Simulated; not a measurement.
**TiAu3: equation of state with PBEsol**

TiAu3:

```xyz
4
Lattice="-2.1013 2.1013 3.8579 2.1013 -2.1013 3.8579 2.1013 2.1013 -3.8579" Properties=species:S:1:pos:R:3 pbc="T T T"
Au    0.0000    0.0000    3.8579
Au    2.1013    0.0000    1.9289
Au    0.0000    2.1013    1.9289
Ti    0.0000    0.0000    0.0000
```

The cell comes from a database or a generator and needn't be the stable form of this composition.

```json
{
 "Program": "unnamed code",
 "Task": "equation of state",
 "Functional": "PBEsol",
 "Potentials or basis": "all-electron LAPW, scalar-relativistic",
 "Basis error allowed": "0.001 eV/atom",
 "k mesh": "9 × 9 × 9",
 "Occupations": "fermi-dirac, width 0.05 eV",
 "Spin": "no spin polarisation"
}
```

```yaml
Equilibrium_volume: 16.55 Å³/atom
Bulk_modulus_at_fixed_shape_and_positions: 176 GPa
Pressure_derivative_of_the_bulk_modulus: 5.3
```

Energy against volume, from the lowest point:
| volume (Å³/atom) | energy (meV/atom) |
| --- | --- |
| 16.013 | 9.61 |
| 16.353 | 0.65 |
| 16.694 | 0.00 |
| 17.035 | 6.66 |
| 17.375 | 19.72 |
| 17.716 | 38.40 |
| 18.057 | 62.00 |

All runs of the series together: 5.4 min on 2 threads of Intel(R) Xeon(R) 6975P-C (Granite Rapids), on a shared host.

Caveat: the cell was scaled at fixed shape and fractional positions, which overstates the stiffness of a crystal with free parameters, most of all of layers and chains. Spin-orbit coupling is left out, which matters for the levels of Au.
